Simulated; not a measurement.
# Cs3FeF6: candidate structures, part 3 of 3

Aim: relax 2 candidate structures of Cs3FeF6 by the same steps and rank them by energy.

DFT PBE, scalar-relativistic, plane waves, PAW. The steps go on from the part before.

### 8 The relaxation (candidate B)

Contents of input.yaml:

```yaml
crystal:
  lattice:
    - [-3.361184, 3.361184, 5.04004]
    - [3.361184, -3.361184, 5.04004]
    - [3.361184, 3.361184, -5.04004]
  atoms:
    - { symbol: Cs, position: [0.75, 0.25, 0.5] }
    - { symbol: Cs, position: [0.25, 0.75, 0.5] }
    - { symbol: Cs, position: [0.5, 0.5, 0.0] }
    - { symbol: Fe, position: [0.0, 0.0, 0.0], spin: 4.29 }
    - { symbol: F, position: [0.0, 0.288454, 0.288454], spin: 0.13 }
    - { symbol: F, position: [0.0, 0.711546, 0.711546], spin: 0.13 }
    - { symbol: F, position: [0.288454, 0.0, 0.288454], spin: 0.13 }
    - { symbol: F, position: [0.711546, 0.0, 0.711546], spin: 0.13 }
    - { symbol: F, position: [0.203648, 0.203648, 0.0] }
    - { symbol: F, position: [0.796352, 0.796352, 0.0] }
basis:
  ecutwfc: 420
kpoints:
  mp_grid: { grid: [6, 6, 6] }
hamiltonian:
  xc: pbe
scf:
  occupations: { method: gaussian, width: 0.02 }
output:
  forces: true
  stress: true
  eigenvalues: true
  populations: true
magnetization:
  spin_polarized: true
relax:
  adjacent_minimum: "off"
  f_tol: 0.01
  max_steps: 80
  cell: { stress_tol: 0.05 }
```

The run is started by

```sh
$ dft run input.yaml --threads 1 --pin off --max-ram 2560MiB --backend cpu --events-out ev --progress --plain --runs-dir out
```

The program printed:

```text
Warning: where an SCF of this run starts from atoms to list the orders of its open shells, Fe (site 3, from 0) starts with 4.00 μB on its 3d shell, in the place of the 4.29 μB that the deck gives it: its open shells can hold no more by Hund's first rule. To start from spheres of the given moment, type scf.initial_density.shell_occupations: []
Warning: RAYON_NUM_THREADS=1 ignored (pool sized by the plan → 1); use --threads N
Engine: dft, aarch64-unknown-linux-gnu
Pseudopotentials: kind: paw
Pseudopotential: Cs, paw, valence charge 9, recommended cutoff 420 eV (normal), Cs.paw
Pseudopotential: Fe, paw, valence charge 16, recommended cutoff 420 eV (normal), Fe.paw
Pseudopotential: F, paw, valence charge 7, recommended cutoff 420 eV (normal), F.paw
Functional definition: PBE
  parameter kappa = 0.804
  parameter beta = 0.06672455060314922
  exchange = pbe_x(kappa = kappa, mu = beta*pi^2/3)
  correlation = pbe_c(beta = beta)
Crystal: 10 atoms, lattice volume = 227.761 Å³
Basis set: ecut = 420 eV, 4465 PW (Γ), exchange–correlation on 96×96×96 points (8 copies of the dense FFT grid, shifted against one another)
Bands: 55, of which v1, the nominal top of the filled ones, is band 43 counted from 1 (42 counted from 0)
Symmetry: 16 space group operations
Space group: I4/mmm (ITA 139), of the structure as read, at distance tolerance 6.1e-5 Å
Magnetic group: BNS 139.531 (UNI 1191), of the structure as read, at distance tolerance 6.1e-5 Å
k-points: 30 of 216
Non-local potential: Cs, projectors of the file, l = 0: 3, l = 1: 2, l = 2: 2, l = 3: 2
Non-local potential: Fe, projectors of the file, l = 0: 3, l = 1: 2, l = 2: 3, l = 3: 1
Non-local potential: F, projectors of the file, l = 0: 2, l = 1: 2, l = 2: 1
PAW form: soft (Blöchl's): semilocal exchange-correlation on the pseudo side does not see the compensation charge
PAW one-centre angular grid: Cs, 194 points (default); XC on 64 Gauss nodes
PAW one-centre angular grid: Fe, 590 points (default); XC on 64 Gauss nodes
PAW one-centre angular grid: F, 110 points (default); XC on 64 Gauss nodes
Initial density: superposition of atomic densities (chi_scale 0.1, normalization cell, long waves kept (reshape's long-wave potential 0.04 eV rms))
Starting moments: Σ|m| = 4.81 μB on 5 of 10 sites
Initial wavefunctions: pseudopotential atomic-orbital guess
Functional: x = pbe(κ = 0.804, μ = 0.2195149727645171), c = pbe(β = 0.06672455060314922)
SCF iter   1: F=—  HF=-26364.636571 eV  |F-HF|=—  |Δ(HF+E_count)|=         —  Δρ=8.51e-2 (↑8.21e-2 ↓8.51e-2)  dr2=5.52e1  dr2_m=2.14e-1  M=4.573 μB ∫|m|=4.573 μB  β_m=0.30  ethr=3.10e-3  ⟨swp⟩=9.0  Hψ=14721  notcnv=0  defer=4
Mixer restart at iter 1: flushing history
preconditioner: auto → Kerker (q_TF=auto, 2.315 Å⁻¹)  [metal: Δε(μ)=0.005 eV  Ē_g=10.607 eV  σ=0.020 eV  W_gap=0.15  n_scr=58 (ndim 8)  ℏωp=20.7 eV  f_vac=0.010  D(μ)=7.70/eV (n_scr^D=58)]
spin=Collinear: Kerker preconditioning applied to the charge; magnetization (m = ρ↑ − ρ↓) channel mixes plain (no charge-response kernel on spin).
SCF iter   2: F=—  HF=-26352.615834 eV  |F-HF|=—  |Δ(HF+E_count)|=    1.20e1  Δρ=2.89e-2 (↑2.89e-2 ↓2.66e-2)  dr2=9.68e0  dr2_m=3.27e-1  M=4.828 μB ∫|m|=4.838 μB  β_m=0.36  ethr=3.10e-3  ⟨swp⟩=4.0  Hψ=8669  notcnv=0  defer=273
SCF iter   3: F=—  HF=-26350.762453 eV  |F-HF|=—  |Δ(HF+E_count)|=    1.85e0  Δρ=1.80e-2 (↑1.59e-2 ↓1.80e-2)  dr2=3.45e0  dr2_m=3.10e-1  M=5.000 μB ∫|m|=5.024 μB  β_m=0.68  ethr=3.10e-3  ⟨swp⟩=2.9  Hψ=6134  notcnv=0  defer=252
SCF iter   4: F=—  HF=-26352.208452 eV  |F-HF|=—  |Δ(HF+E_count)|=    1.45e0  Δρ=1.40e-2 (↑1.22e-2 ↓1.40e-2)  dr2=1.72e0  dr2_m=2.73e-2  M=5.000 μB ∫|m|=5.052 μB  β_m=0.65  ethr=3.10e-3  ⟨swp⟩=3.1  Hψ=6350  notcnv=0  defer=300
SCF iter   5: F=—  HF=-26351.702344 eV  |F-HF|=—  |Δ(HF+E_count)|=   5.06e-1  Δρ=4.72e-3 (↑4.72e-3 ↓3.65e-3)  dr2=3.62e-1  dr2_m=4.82e-3  M=5.000 μB ∫|m|=5.052 μB  β_m=0.82  ethr=2.02e-3  ⟨swp⟩=2.9  Hψ=5399  notcnv=0  defer=357
SCF iter   6: F=—  HF=-26351.683627 eV  |F-HF|=—  |Δ(HF+E_count)|=   1.87e-2  Δρ=4.67e-3 (↑1.91e-3 ↓4.67e-3)  dr2=9.25e-2  dr2_m=6.64e-3  M=5.000 μB ∫|m|=5.043 μB  β_m=0.91  ethr=4.26e-4  ⟨swp⟩=2.8  Hψ=5350  notcnv=0  defer=359
SCF iter   7: F=—  HF=-26351.704411 eV  |F-HF|=—  |Δ(HF+E_count)|=         —  Δρ=2.53e-3 (↑2.53e-3 ↓2.05e-3)  dr2=3.27e-2  dr2_m=3.21e-3  M=5.000 μB ∫|m|=5.048 μB  β_m=0.91  ethr=1.09e-4  ⟨swp⟩=2.5  Hψ=6662  notcnv=0  defer=361
Mixer restart at iter 7: flushing history
SCF iter   8: F=—  HF=-26351.701203 eV  |F-HF|=—  |Δ(HF+E_count)|=   3.21e-3  Δρ=1.74e-3 (↑1.72e-3 ↓1.74e-3)  dr2=1.78e-2  dr2_m=3.43e-4  M=5.000 μB ∫|m|=5.048 μB  β_m=0.80  ethr=3.85e-5  ⟨swp⟩=3.0  Hψ=6712  notcnv=0  defer=361
SCF iter   9: F=—  HF=-26351.697567 eV  |F-HF|=—  |Δ(HF+E_count)|=   3.64e-3  Δρ=6.15e-4 (↑6.15e-4 ↓4.02e-4)  dr2=5.44e-3  dr2_m=5.85e-5  M=5.000 μB ∫|m|=5.049 μB  β_m=0.90  ethr=2.09e-5  ⟨swp⟩=2.5  Hψ=6332  notcnv=0  defer=361
SCF iter  10: F=—  HF=-26351.697287 eV  |F-HF|=—  |Δ(HF+E_count)|=   2.80e-4  Δρ=4.90e-4 (↑4.55e-4 ↓4.90e-4)  dr2=2.84e-3  dr2_m=5.06e-6  M=5.000 μB ∫|m|=5.049 μB  β_m=0.82  ethr=6.40e-6  ⟨swp⟩=2.0  Hψ=6177  notcnv=0  defer=361
SCF iter  11: F=—  HF=-26351.696857 eV  |F-HF|=—  |Δ(HF+E_count)|=   4.30e-4  Δρ=2.35e-4 (↑1.60e-4 ↓2.35e-4)  dr2=9.37e-4  dr2_m=5.51e-6  M=5.000 μB ∫|m|=5.049 μB  β_m=0.87  ethr=3.35e-6  ⟨swp⟩=2.0  Hψ=6325  notcnv=0  defer=362
SCF iter  12: F=—  HF=-26351.696667 eV  |F-HF|=—  |Δ(HF+E_count)|=   1.91e-4  Δρ=1.29e-4 (↑4.73e-5 ↓1.29e-4)  dr2=8.72e-5  dr2_m=7.24e-6  M=5.000 μB ∫|m|=5.049 μB  β_m=0.93  ethr=1.10e-6  ⟨swp⟩=2.0  Hψ=5251  notcnv=0  defer=363
SCF iter  13: F=—  HF=-26351.696674 eV  |F-HF|=—  |Δ(HF+E_count)|=   7.82e-6  Δρ=3.87e-5 (↑3.87e-5 ↓3.55e-5)  dr2=1.59e-5  dr2_m=1.31e-8  M=5.000 μB ∫|m|=5.049 μB  β_m=0.90  ethr=1.03e-7  ⟨swp⟩=2.0  Hψ=5669  notcnv=0  defer=363
SCF iter  14: F=—  HF=-26351.696671 eV  |F-HF|=—  |Δ(HF+E_count)|=   3.53e-6  Δρ=2.38e-5 (↑1.94e-5 ↓2.38e-5)  dr2=5.73e-6  dr2_m=1.22e-7  M=5.000 μB ∫|m|=5.049 μB  β_m=0.94  ethr=1.87e-8  ⟨swp⟩=2.0  Hψ=5376  notcnv=0  defer=363
SCF iter  15: F=—  HF=-26351.696670 eV  |F-HF|=—  |Δ(HF+E_count)|=   7.11e-7  Δρ=5.40e-6 (↑5.11e-6 ↓5.40e-6)  dr2=8.66e-7  dr2_m=3.73e-9  M=5.000 μB ∫|m|=5.049 μB  β_m=0.97  ethr=6.75e-9  ⟨swp⟩=2.1  Hψ=5052  notcnv=0  defer=363
SCF iter  16: F=—  HF=-26351.696670 eV  |F-HF|=—  |Δ(HF+E_count)|=   2.31e-7  Δρ=5.23e-6 (↑1.61e-6 ↓5.23e-6)  dr2=1.63e-7  dr2_m=1.01e-8  M=5.000 μB ∫|m|=5.049 μB  β_m=0.99  ethr=1.02e-9  ⟨swp⟩=2.6  Hψ=5108  notcnv=0  defer=363
SCF iter  17: F=-26351.696670 eV  HF=-26351.696670 eV  |F-HF|=1.60e-8  |Δ(HF+E_count)|=   1.20e-8  Δρ=2.30e-6 (↑1.68e-6 ↓2.30e-6)  dr2=3.30e-8  dr2_m=1.48e-9  M=5.000 μB ∫|m|=5.049 μB  ethr=1.18e-10  ⟨swp⟩=13.2  Hψ=16242  notcnv=0
SCF 1 converged in 17 iterations: F = -26351.696670 eV  dr2 = 3.30e-8
relax step   1: F+E_penalty+E_count = -26351.69666984 eV  Δ(F+E_penalty+E_count) = +0.000e0 eV  max|allowed force component| = 7.665e-2 eV/Å  Δτ_max = 0.0000 Å  P = +0.270 GPa  Ω = 227.761 Å³  (17 SCF iters, dr2 threshold 1.00e-7 eV, accepted)
[... 15 lines left out ...]
relax step   2: F+E_penalty+E_count = -26351.69458339 eV  Δ(F+E_penalty+E_count) = +2.086e-3 eV  max|allowed force component| = 4.713e-2 eV/Å  Δτ_max = 0.0065 Å  P = +0.029 GPa  Ω = 229.709 Å³  energy of the carried Pulay correction = -3.824e-3 eV  (6 SCF iters, dr2 threshold 3.67e-7 eV, accepted)
[... 12 lines left out ...]
relax step   3: F+E_penalty+E_count = -26351.69508023 eV  Δ(F+E_penalty+E_count) = -4.968e-4 eV  max|allowed force component| = 8.110e-3 eV/Å  Δτ_max = 0.0076 Å  P = -0.021 GPa  Ω = 229.722 Å³  energy of the carried Pulay correction = -3.850e-3 eV  (7 SCF iters, dr2 threshold 1.39e-7 eV, accepted)
[... 13 lines left out ...]
relax step   4: F+E_penalty+E_count = -26351.69939454 eV  Δ(F+E_penalty+E_count) = -4.314e-3 eV  max|allowed force component| = 8.460e-3 eV/Å  Δτ_max = 0.0000 Å  P = +0.017 GPa  Ω = 229.722 Å³  stress off target by 3.35e-2 GPa  SCF on the basis re-selected at this cell (its energy is not comparable with the rows above)  (8 SCF iters)
basis re-selected at this cell: Δ(F+E_penalty+E_count) = -4.314e-3 eV, ΔP = +0.038 GPa vs the last step (what re-selecting the basis moved, of the pressure what is left beyond the Pulay correction that the steps carried, after the strain that the cell walked since its last selection, with what the two solves' SCF thresholds leave and, on support functions, any second-order correction that the steps lacked; it is no measure of the basis error at this ecutwfc). This SCF's stress stands 3.35e-2 GPa from its target on what of the cell is left free (relax.cell.stress_tol is 5.00e-2 GPa) and its largest allowed force component is 8.46e-3 eV/Å (relax.f_tol is 1.00e-2 eV/Å): within both
SCF converged after 8 iterations
Magnetization: 5.0000 μB (45.0000 up, 40.0000 down)
Absolute magnetization: 5.0493 μB (∫|ρ↑−ρ↓|, with the PAW one-centre terms)
Spin contamination: 0.0032 ħ² per cell (⟨S²⟩ above its minimum at these occupations)
Per-site moments (μB) at R_I (Å): [(0.0032990073013602086, 1.1950262277013177), (0.003299007301360113, 1.195026227701318), (0.003427344003513628, 1.2256886188651268), (3.901021532111412, 0.8013141916301606), (0.12053707850945101, 0.8013141916301606), (0.12053707850945103, 0.8013141916301613), (0.12053707850945077, 0.8013141916301606), (0.12053707850945085, 0.8013141916301613), (0.09642312316939235, 0.8503258207799658), (0.09642312316939212, 0.8503258207799662)]
Free energy (F): -26351.699395 eV
Harris-Foulkes:  -26351.699395 eV  (|F-HF|=2.55e-11)
Internal energy: -26351.699395 eV  (E = F + TS)
E sigma→0 (E₀):  -26351.699395 eV
Fermi energy:    4.623917 eV
--- Per-component energies (eV) ---
  E_band       = -797.801184
  E_kinetic    = 1998.124441
  E_local      = -9973.434991  (includes V_loc(G=0)·N_el)
  E_nonlocal   = 757.171591
  E_hartree    = 4158.492935
  E_xc         = -1118.535606
  E_vxc        = -1142.925109  (∫ρ·V_xc dr)
  E_paw        = -17768.489124  (= ΣΔE_a)
  E_vpaw       = -753.736702  (= ΣTr[D̂ρ^β])
  E_aug_tail   = 0.013367  (compensation charges beyond the density's cutoff)
  E_ewald      = -4405.042008
  E_smearing   = -0.000000  (= −TS)
  E_closure    = -0.000000  (closes the sum)
  Σ components = -26351.699395   (vs F -26351.699395, Δ=0.00e0)
--- Forces (eV/Å), atoms counted from 1 ---
  atom   1  Cs     0.00000000     0.00000000     0.00000000
  atom   2  Cs     0.00000000     0.00000000     0.00000000
  atom   3  Cs     0.00000000     0.00000000     0.00000000
  atom   4  Fe    -0.00000000     0.00000000    -0.00000000
  atom   5  F     -0.00845993    -0.00000000     0.00000000
  atom   6  F      0.00845993     0.00000000    -0.00000000
  atom   7  F     -0.00000000    -0.00845993     0.00000000
  atom   8  F      0.00000000     0.00845993    -0.00000000
  atom   9  F      0.00000000     0.00000000     0.00368342
  atom  10  F      0.00000000     0.00000000    -0.00368342
  max |Σ_I F_I| component: 3.36e-18 eV/Å
--- Stress (GPa, compression-positive) ---
        0.033513       0.000000       0.000000
        0.000000       0.033513      -0.000000
        0.000000       0.000000      -0.016119
  P = ⅓ Tr σ = 0.0170 GPa (0.170 kbar)
--- Band table (eV; the first three rows and the last of 60) ---
  k-point 0 ↑: bands = ["-86.5960", "-52.6098", "-52.5377", "-52.5377", "-18.0542", "-17.6596", "-17.6055", "-17.6055", "-17.4290", "-17.3992", "-16.8947", "-15.9911", "-15.9314", "-3.8989", "-3.8496", "-3.8496", "-3.2254", "-3.2254", "-3.0415", "-2.9581", "-2.7811", "-2.7811", "-1.5530", "-1.2321", "-0.9831", "-0.8753", "-0.5606", "-0.5606", "0.2841", "0.2841", "0.4654", "1.0740", "1.2904", "1.2904", "1.4914", "1.4914", "1.6162", "1.6162", "1.6278", "1.7566", "1.8799", "1.8799", "1.8829", "3.0833", "3.6513", "7.6146", "8.9850", "9.9435", "9.9435", "10.3220", "10.4749", "10.5719", "10.7121", "10.7121", "12.2116"]
[... 3 lines left out ...]
--- Relaxed structure (3 steps of the walk, 3 accepted, 1 SCFs on fresh bases) ---
  F+E_penalty+E_count = -26351.69939454 eV   max|allowed force component| = 8.460e-3 eV/Å   (the final SCF, on the basis selected at the relaxed cell)
  cell:  # Å, volume = 229.7224 Å³
    - [-3.378068550441575, 3.378068550441575, 5.032762277927498]
    - [3.378068550441575, -3.378068550441575, 5.032762277927498]
    - [3.378068550441575, 3.378068550441575, -5.032762277927498]
  atoms:
    - { symbol: Cs, position: [0.75, 0.24999999999999994, 0.49999999999999994] }
    - { symbol: Cs, position: [0.24999999999999994, 0.75, 0.49999999999999994] }
    - { symbol: Cs, position: [0.49999999999999994, 0.49999999999999994, -2.580524416361624e-20] }
    - { symbol: Fe, position: [1.7209421710708712e-20, -8.595822452907594e-21, -2.5805244163616306e-20] }
    - { symbol: F, position: [1.720942171070871e-20, 0.28752818800012636, 0.28752818800012636] }
    - { symbol: F, position: [1.720942171070871e-20, 0.7124718119998734, 0.7124718119998734] }
    - { symbol: F, position: [0.28752818800012636, -8.595822452907609e-21, 0.28752818800012636] }
    - { symbol: F, position: [0.7124718119998734, -8.595822452907609e-21, 0.7124718119998734] }
    - { symbol: F, position: [0.20479766531039498, 0.20479766531039498, -2.5805244163616264e-20] }
    - { symbol: F, position: [0.7952023346896049, 0.7952023346896049, -2.5805244163616264e-20] }
--- Löwdin populations: 10 sites ---
  site symbol       q [e]    m [muB]
     0     Cs      8.1144     0.0031
     1     Cs      8.1144     0.0031
     2     Cs      8.1052     0.0041
     3     Fe     14.2770     4.0858
     4      F      7.6555     0.1575
     5      F      7.6555     0.1575
     6      F      7.6555     0.1575
     7      F      7.6555     0.1575
     8      F      7.6910     0.1207
     9      F      7.6910     0.1207
  spilling = 0.004528 (of n_electrons = 85.000000)
```

Run time: 4.7 min. Hardware: 1 thread of Arm Neoverse V1, shared host; peak memory 0.89 GiB.

The steps of the relaxation:

| step | E - E(step 1) (eV/cell) | largest force component (eV/Å) | pressure (GPa) | volume (Å³) |
| --- | --- | --- | --- | --- |
| 1 | 0.0000 | 0.0766 | 0.27 | 227.76 |
| 2 | 0.0021 | 0.0471 | 0.03 | 229.71 |
| 3 | 0.0016 | 0.0081 | -0.02 | 229.72 |
| 4 | -0.0027 | 0.0085 | 0.02 | 229.72 |

Step 1 is the start. Step 4 repeats the geometry before it on a plane-wave basis chosen anew for that cell, so its energy need not be comparable with the rows above. The walk judges its steps with a correction for the finite basis (Pulay term) that this column leaves out, so accepted steps can climb here and lower ones be refused.

Lengths and angles in the start's conventional setting:

|  | before | after | change |
| --- | --- | --- | --- |
| a (Å) | 6.722 | 6.756 | +0.5 % |
| b (Å) | 6.722 | 6.756 | +0.5 % |
| c (Å) | 10.080 | 10.066 | -0.1 % |
| volume (Å³/atom) | 22.78 | 22.97 | +0.9 % |
| shortest distance (Å) | 1.939 | 1.943 | +0.2 % |
| space group (0.01 Å) | I4/mmm | I4/mmm | same |

The run keeps the 16 symmetry operations of the start, so it could not have lowered the symmetry.

Site by site:

| atom | moment in the atom's sphere (μB) | Löwdin electrons |
| --- | --- | --- |
| Cs1 | 0.00 | 8.11 |
| Cs2 | 0.00 | 8.11 |
| Cs3 | 0.00 | 8.11 |
| Fe4 | 3.90 | 14.28 |
| F5 | 0.12 | 7.66 |
| F6 | 0.12 | 7.66 |
| F7 | 0.12 | 7.66 |
| F8 | 0.12 | 7.66 |
| F9 | 0.10 | 7.69 |
| F10 | 0.10 | 7.69 |

The Löwdin counts miss 0.39 of the 85 electrons, which the atomic orbitals do not span, so they are no charges.

### 9 Ranking

The summary covers parts 1 to 3.

Formation energies count from the elements, computed with the same settings in runs not shown here.

```
candidate                                                              start  space group at the end  atoms  volume (Å³/atom)  energy above the lowest (meV/atom)  gap on the mesh (eV)  formation energy (eV/atom)  largest moment (μB)
        A   structure listed in a database for this formula (Fm-3m, No. 225)                   Fm-3m     10             22.33                                 0.0                  1.60                      -2.581                 3.93
        B  structure listed in a database for this formula (I4/mmm, No. 139)                  I4/mmm     10             22.97                                45.3                  1.28                      -2.536                 3.90
```

The lowest is A, in Fm-3m; B follows 45 meV/atom higher. Other structures, not tried here, may lie lower. With -2.58 eV/atom the lowest lies under the elements, which doesn't yet make it stable against other compounds of them.

The gaps are Kohn-Sham values of a semilocal functional, not quasiparticle or optical gaps. Such gaps usually fall short of the measured ones.
